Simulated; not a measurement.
# Ta3Ru: a frozen normal mode

This session takes Ta3Ru and sets out to freeze in mode 7 at growing amplitude.

Method: DFT PBEsol, scalar-relativistic, plane waves, PAW.

1 further run of the same task is left out (set aside as unsound or not needed). Runs told in other sessions of the task aren't counted.

## (1) The structure to begin with

The structure is cubic, space group Fm-3m (No. 225). The conventional cell has a = 6.392 Å, b = 6.392 Å, c = 6.392 Å, α = 90.00°, β = 90.00°, γ = 90.00°. Ta (site symmetry -43m) is surrounded by 4 Ta at 2.77 Å and 4 Ru at 2.77 Å. Around Ta (site symmetry m-3m) lie 8 Ta at 2.77 Å. Ru (site symmetry m-3m) has 8 Ta at 2.77 Å in its first shell of neighbours.

Structure file:

```
Ta Ru
1.0
     0.00000    3.19614    3.19614
     3.19614    0.00000    3.19614
     3.19614    3.19614    0.00000
Ta Ru
3 1
Direct
  0.25000 0.25000 0.25000
  0.75000 0.75000 0.75000
  0.50000 0.50000 0.50000
  0.00000 0.00000 0.00000
```

It goes back to an entry of the Materials Project, which need not be the stable form.

It is the result of an earlier relaxation at this level (volume 16.32 Å³/atom; gap on the mesh: none (metal)).

## (2) The reference cell

Reference values: F = -35236.8793 eV; pressure 0.12 GPa; largest force 0.000 eV/Å; gap on the mesh none (metal). It was computed beforehand with the settings of the runs below.

## (3) Next: a frozen normal mode

Mode 7 of the phonon run on this cell, counted from the lowest, is frozen in: each atom moves by x times its row below, so x is the largest displacement.

```
atom     ux      uy     uz
 Ta1  0.000  -0.370  0.000
 Ta2  0.000  -0.370  0.000
 Ta3  0.000   0.182  0.000
 Ru4  0.000   1.000  0.000
```

## (4) x = -0.300 Å

Contents of input.yaml:

```yaml
crystal:
  lattice:
    - [0.0, 3.1961400295, 3.1961400295]
    - [3.1961400295, 0.0, 3.1961400295]
    - [3.1961400295, 3.1961400295, 0.0]
  atoms:
    - { symbol: Ta, position: [0.2673785956, 0.2326214044, 0.2673785956] }
    - { symbol: Ta, position: [0.7673785956, 0.7326214044, 0.7673785956] }
    - { symbol: Ta, position: [0.4914568651, 0.5085431349, 0.4914568651] }
    - { symbol: Ru, position: [-0.0469316108, 0.0469316108, -0.0469316108] }
basis:
  ecutwfc: 420
kpoints:
  mp_grid: { grid: [14, 14, 14] }
hamiltonian:
  xc: pbesol
scf:
  occupations: { method: gaussian, width: 0.15 }
output:
  forces: true
  stress: true
  eigenvalues: true
  write_density: true
  write_potential: true
  elf: true
  volumetric_format: npy
```

On the command line:

```sh
> dft run input.yaml --threads 2 --pin off --max-ram 5120MiB --backend cpu --events-out ev --progress --plain --runs-dir out
```

Standard output:

```text
Warning: RAYON_NUM_THREADS=2 ignored (pool sized by the plan → 2); use --threads N
Engine: dft, aarch64-unknown-linux-gnu
Pseudopotentials: kind: paw
Pseudopotential: Ta, paw, valence charge 13, recommended cutoff 420 eV (normal), Ta.paw
Pseudopotential: Ru, paw, valence charge 16, recommended cutoff 420 eV (normal), Ru.paw
Functional definition: PBEsol
  exchange = pbesol_x
  correlation = pbesol_c
Crystal: 4 atoms, lattice volume = 65.299 Å³
Basis set: ecut = 420 eV, 1243 PW (Γ), exchange–correlation on 64×64×64 points (8 copies of the dense FFT grid, shifted against one another)
Bands: 33, of which v1, the nominal top of the filled ones, is band 28 counted from 1 (27 counted from 0)
Symmetry: 8 space group operations
Space group: I4mm (ITA 107), of the structure as read, at distance tolerance 4.0e-5 Å
k-points: 244 of 2744 (time reversal used)
Non-local potential: Ta, projectors of the file, l = 0: 3, l = 1: 2, l = 2: 2, l = 3: 1
Non-local potential: Ru, projectors of the file, l = 0: 3, l = 1: 2, l = 2: 2, l = 3: 1
PAW form: soft (Blöchl's): semilocal exchange-correlation on the pseudo side does not see the compensation charge
PAW frozen core: Ta, regenerated for the run's functional, and the local potential with it (the file was generated under x = pbe(κ = 0.804, μ = 0.2195149727645171), c = pbe(β = 0.06672455060314922))
PAW frozen core: Ru, regenerated for the run's functional, and the local potential with it (the file was generated under x = pbe(κ = 0.804, μ = 0.2195149727645171), c = pbe(β = 0.06672455060314922))
PAW one-centre angular grid: Ta, 590 points (default); XC on 64 Gauss nodes
PAW one-centre angular grid: Ru, 590 points (default); XC on 64 Gauss nodes
Initial density: superposition of atomic densities (neutral atoms: chi_scale 0, normalization atom), corrected by the library's trained network
Initial wavefunctions: pseudopotential atomic-orbital guess
Functional: x = pbesol(κ = 0.804, μ = 0.12345679012345678), c = pbesol(β = 0.046)
SCF iter   1: F=—  HF=-35236.011594 eV  |F-HF|=—  |Δ(HF+E_count)|=         —  Δρ=1.07e-2  dr2=1.11e-1  ethr=1.77e-3  ⟨swp⟩=4.4  Hψ=28461  notcnv=0
preconditioner: auto → Kerker (q_TF=auto, 2.651 Å⁻¹)  [metal: Δε(μ)=0.005 eV  Ē_g=4.648 eV  σ=0.150 eV  W_gap=0.02  n_scr=14 (ndim 8)  ℏωp=22.0 eV  f_vac=0.000  D(μ)=2.66/eV (n_scr^D=14)]
SCF iter   2: F=—  HF=-35236.001613 eV  |F-HF|=—  |Δ(HF+E_count)|=   9.98e-3  Δρ=4.68e-3  dr2=2.20e-2  ethr=2.01e-4  ⟨swp⟩=1.0  Hψ=10006  notcnv=0
SCF iter   3: F=—  HF=-35235.998873 eV  |F-HF|=—  |Δ(HF+E_count)|=   2.74e-3  Δρ=7.74e-4  dr2=4.42e-4  ethr=4.01e-5  ⟨swp⟩=2.0  Hψ=8886  notcnv=0
SCF iter   4: F=—  HF=-35235.998775 eV  |F-HF|=—  |Δ(HF+E_count)|=   9.82e-5  Δρ=1.16e-4  dr2=5.19e-6  ethr=8.03e-7  ⟨swp⟩=2.0  Hψ=11758  notcnv=0
SCF iter   5: F=—  HF=-35235.998779 eV  |F-HF|=—  |Δ(HF+E_count)|=   4.66e-6  Δρ=4.26e-5  dr2=1.75e-6  ethr=9.44e-9  ⟨swp⟩=2.0  Hψ=14568  notcnv=0
SCF iter   6: F=-35235.998779 eV  HF=-35235.998779 eV  |F-HF|=3.75e-8  |Δ(HF+E_count)|=   3.08e-7  Δρ=8.21e-6  dr2=6.15e-8  ethr=1.82e-10  ⟨swp⟩=9.7  Hψ=58443  notcnv=0
SCF 1 converged in 6 iterations: F = -35235.998779 eV  dr2 = 6.15e-8
SCF converged after 6 iterations
Free energy (F): -35235.998779 eV
Harris-Foulkes:  -35235.998779 eV  (|F-HF|=3.75e-8)
Internal energy: -35235.967964 eV  (E = F + TS)
E sigma→0 (E₀):  -35235.983372 eV
Entropy (-TS):   -0.030814 eV (-7.704 meV/atom)
Fermi energy:    20.422844 eV
--- Per-component energies (eV) ---
  E_band       = -351.391656
  E_kinetic    = 1620.642419
  E_local      = -3069.843261  (includes V_loc(G=0)·N_el)
  E_nonlocal   = 400.348050
  E_hartree    = 1060.549342
  E_xc         = -843.115073
  E_vxc        = -853.624548  (∫ρ·V_xc dr)
  E_paw        = -28218.745321  (= ΣΔE_a)
  E_vpaw       = -570.015216  (= ΣTr[D̂ρ^β])
  E_aug_tail   = 0.000232  (compensation charges beyond the density's cutoff)
  E_ewald      = -6186.698589
  E_core_change = 0.894235  (= ΣΔE_core)
  E_smearing   = -0.030814  (= −TS)
  E_closure    = 0.000000  (closes the sum)
  Σ components = -35235.998779   (vs F -35235.998779, Δ=0.00e0)
--- Forces (eV/Å), atoms counted from 1 ---
  atom   1  Ta     0.00000000    -2.31644680     0.00000000
  atom   2  Ta    -0.00000000    -2.31644680     0.00000000
  atom   3  Ta     0.00000000     0.69920708     0.00000000
  atom   4  Ru     0.00000000     3.93345352     0.00000000
  max |Σ_I F_I| component: 2.33e-4 eV/Å
--- Stress (GPa, compression-positive) ---
       10.042303       0.000000       0.000000
        0.000000       5.464374       0.000000
        0.000000       0.000000      10.042303
  P = ⅓ Tr σ = 8.5163 GPa (85.163 kbar)
--- Band table (eV; the first three rows and the last of 244) ---
  k-point 0: bands = ["-52.1886", "-46.9309", "-46.8759", "-46.2647", "-22.2803", "-22.2803", "-22.1932", "-13.7358", "-13.7358", "-13.6307", "-13.5984", "-13.5106", "-13.5106", "-12.7331", "-12.6523", "-12.6523", "12.2136", "15.2281", "15.7773", "17.5510", "17.5755", "17.5755", "18.6683", "18.8842", "18.8842", "19.9744", "20.4326", "20.4326", "20.6856", "21.7033", "24.9422", "25.0445", "25.4007"]
  k-point 1: bands = ["-52.1886", "-46.9299", "-46.8764", "-46.2655", "-22.2804", "-22.2797", "-22.1934", "-13.7529", "-13.7406", "-13.6341", "-13.5903", "-13.5077", "-13.4933", "-12.7365", "-12.6547", "-12.6501", "12.3036", "15.2851", "15.8214", "17.3638", "17.5715", "17.6348", "18.6432", "18.8730", "18.8733", "19.9745", "20.3914", "20.4535", "20.7012", "21.7199", "24.7734", "24.9001", "25.2185"]
  k-point 2: bands = ["-52.1884", "-46.9269", "-46.8778", "-46.2676", "-22.2806", "-22.2779", "-22.1941", "-13.7795", "-13.7532", "-13.6579", "-13.5612", "-13.5004", "-13.4603", "-12.7474", "-12.6577", "-12.6441", "12.5672", "15.4528", "15.9494", "17.0978", "17.5651", "17.5900", "18.5675", "18.8241", "18.8364", "19.8821", "20.2596", "20.5221", "20.7952", "21.7788", "24.1685", "24.4662", "24.8303"]
  k-point 243: bands = ["-52.1879", "-46.9030", "-46.8884", "-46.2832", "-22.2852", "-22.2852", "-22.1904", "-13.9544", "-13.9544", "-13.6871", "-13.3529", "-13.3529", "-13.3328", "-12.9660", "-12.5668", "-12.5668", "15.2682", "15.4831", "16.0532", "16.7465", "16.7646", "17.8962", "17.8962", "19.8506", "19.8506", "19.9090", "19.9889", "20.7692", "21.3309", "21.3309", "22.0808", "22.0808", "23.1580"]
```

Run time: 24 s. Hardware: 2 threads of Arm Neoverse V2, shared host; peak memory 0.63 GiB.

Axes a, b and c in the maps are those of this run's conventional cell (a, b, c = 4.520, 4.520, 6.392 Å).

Density in a lattice plane of the grid's cell (edges 4.52 and 6.39 Å, at 0.000 of the third edge), which holds Ta and Ru.

Values in e/Å³, 12 rows by 8 columns:
```
9.45 4.55 0.53 0.47 0.82 0.47 0.53 4.54
2.34 1.01 0.49 2.50 4.27 2.49 0.49 1.00
0.35 0.34 0.43 3.67 3.41 3.67 0.42 0.34
0.42 0.34 0.33 1.36 2.92 1.36 0.33 0.34
3.32 1.66 0.34 0.29 0.33 0.29 0.34 1.66
3.26 3.76 0.43 0.26 0.23 0.26 0.43 3.76
4.04 2.26 0.42 0.46 0.82 0.46 0.42 2.25
0.60 0.41 0.42 2.48 4.27 2.48 0.42 0.41
0.19 0.22 0.39 3.69 3.39 3.69 0.39 0.22
0.24 0.22 0.26 1.30 2.92 1.31 0.26 0.22
1.65 0.70 0.26 0.26 0.33 0.26 0.26 0.70
9.15 4.17 0.41 0.24 0.23 0.24 0.41 4.17
```
Columns run along the first of these edges and rows up along the second, over one cell in 8 and 12 even steps from the bottom left corner. Atoms in the plane (fractional): Ta at (0.50, 0.27), Ta at (0.50, 0.77), Ta at (0.00, 0.49), Ru at (0.00, 0.95).

ELF in the same plane.

Ten even steps from ' ' (0.01) to '@' (0.75):
```
::**@@**--==--::..::--==--**@@**
##%%%%++==----==++==----==++%%%%
##**++==--==##@@@@@@##==--==++**
------==::++@@**::**@@++::==----
====++==::**@@==  ==@@**::==++==
----====::==@@%%##%%@@==::====--
::::::------++######++------::::
%%##**--====::::::::::====--**##
**%%@@++--++++------++++--++@@%%
  ==@@**--++++======++++--**@@==
--##@@**--==--::..::--==--**@@##
%%@@##==------==++==------==##@@
==--------==##@@@@@@##==--------
..::--==--**@@**::**@@**--==--::
--==++==::**@@==  ==@@**::==++==
====++==::==@@%%##%%@@==::==++==
::::----::::==######==::::----::
----::----::::::::::::::----::--
####**----====------====----**##
**%%@@++--==++======++==--++@@%%
```
Columns run along the first of these edges and rows up along the second, over one cell in 16 and 20 even steps from the bottom left corner. Atoms in the plane (fractional): Ta at (0.50, 0.27), Ta at (0.50, 0.77), Ta at (0.00, 0.49), Ru at (0.00, 0.95).

Both are smooth fields of the valence electrons: close to the nuclei they are not physical.

Maxima of ELF outside the ion cores: 0.54 between the atoms, 1.7 Å from Ru; 0.49 beside Ru, off the lines to its neighbours, 1.5 Å from Ru.

## (5) Point x = 0.225 Å

Contents of input.yaml:

```yaml
crystal:
  lattice:
    - [0.0, 3.1961400295, 3.1961400295]
    - [3.1961400295, 0.0, 3.1961400295]
    - [3.1961400295, 3.1961400295, 0.0]
  atoms:
    - { symbol: Ta, position: [0.2369660533, 0.2630339467, 0.2369660533] }
    - { symbol: Ta, position: [0.7369660533, 0.7630339467, 0.7369660533] }
    - { symbol: Ta, position: [0.5064073512, 0.4935926488, 0.5064073512] }
    - { symbol: Ru, position: [0.0351987081, -0.0351987081, 0.0351987081] }
basis:
  ecutwfc: 420
kpoints:
  mp_grid: { grid: [14, 14, 14] }
hamiltonian:
  xc: pbesol
scf:
  occupations: { method: gaussian, width: 0.15 }
output:
  forces: true
  stress: true
  eigenvalues: true
```

On the command line:

```sh
> dft run input.yaml --threads 2 --pin off --max-ram 5120MiB --backend cpu --events-out ev --progress --plain --runs-dir out
```

Standard output, cut to the lines that bear on the results:

```text
[...]
SCF converged after 7 iterations
Free energy (F): -35236.379666 eV
[...]
E sigma→0 (E₀):  -35236.365623 eV
Entropy (-TS):   -0.028085 eV (-7.021 meV/atom)
Fermi energy:    20.419449 eV
[...]
--- Forces (eV/Å), atoms counted from 1 ---
  atom   1  Ta     0.00000000     1.79303886    -0.00000000
  atom   2  Ta     0.00000000     1.79303886    -0.00000000
  atom   3  Ta     0.00000000    -0.67277445    -0.00000000
  atom   4  Ru     0.00000000    -2.91320918     0.00000000
[...]
--- Stress (GPa, compression-positive) ---
        5.831468       0.000000       0.000000
        0.000000       3.017682       0.000000
        0.000000       0.000000       5.831468
  P = ⅓ Tr σ = 4.8935 GPa (48.935 kbar)
--- Band table (eV; the first three rows and the last of 244) ---
[...]
```

It took 17 s on 2 threads of Arm Neoverse V2, shared host; peak memory 0.61 GiB.

[end of part 1 of 2]
